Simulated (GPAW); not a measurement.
Crystal: HfB.

```xyz
2
Lattice="0.0000 2.3100 2.3100 2.3100 0.0000 2.3100 2.3100 2.3100 0.0000" Properties=species:S:1:pos:R:3 pbc="T T T"
Hf    2.3100    2.3100    2.3100
B     0.0000    0.0000    0.0000
```

Base run:

```yaml
Program: GPAW 26.7.0
Functional: r2SCAN
Potentials_or_basis: GPAW PAW data sets (gpaw-data 1.2.1)
Cutoff: 800 eV
Basis: pw
k_mesh: 10 × 10 × 10
Occupations: fermi-dirac, width 0.05 eV
Spin: no spin polarisation
Hubbard_terms: Hf d U = 1 eV
```

Its results: band gap on the k mesh none (metal or under the smearing width); pressure 35.2 GPa.

Question: After a change of settings the same cell gave: band gap on the k mesh none (metal or under the smearing width); pressure 62.8 GPa. Which change was it?
A. hubbard terms from Hf d U = 1 eV to Hf d U = 8 eV
B. hubbard terms from Hf d U = 1 eV to none
C. hubbard terms from Hf d U = 1 eV to Hf d U = 5 eV

Answer: A.

Caveats: the pressure on the cell as given is tens of GPa; the PAW data sets were made with another functional, which shifts forces and pressure a little; U without spin polarisation on a metal has little footing; the U is typed as a test and isn't derived for this compound.

Runs at the PBE level aren't shown here.

Wall time of the runs with 2 atoms in the input: r2SCAN single point, 65 s; r2SCAN+U single point (7 runs), 66 to 77 s each. They ran on one thread of Arm Neoverse V2. The times give a sense of scale, and aren't a controlled comparison. The hosts were shared with other jobs.
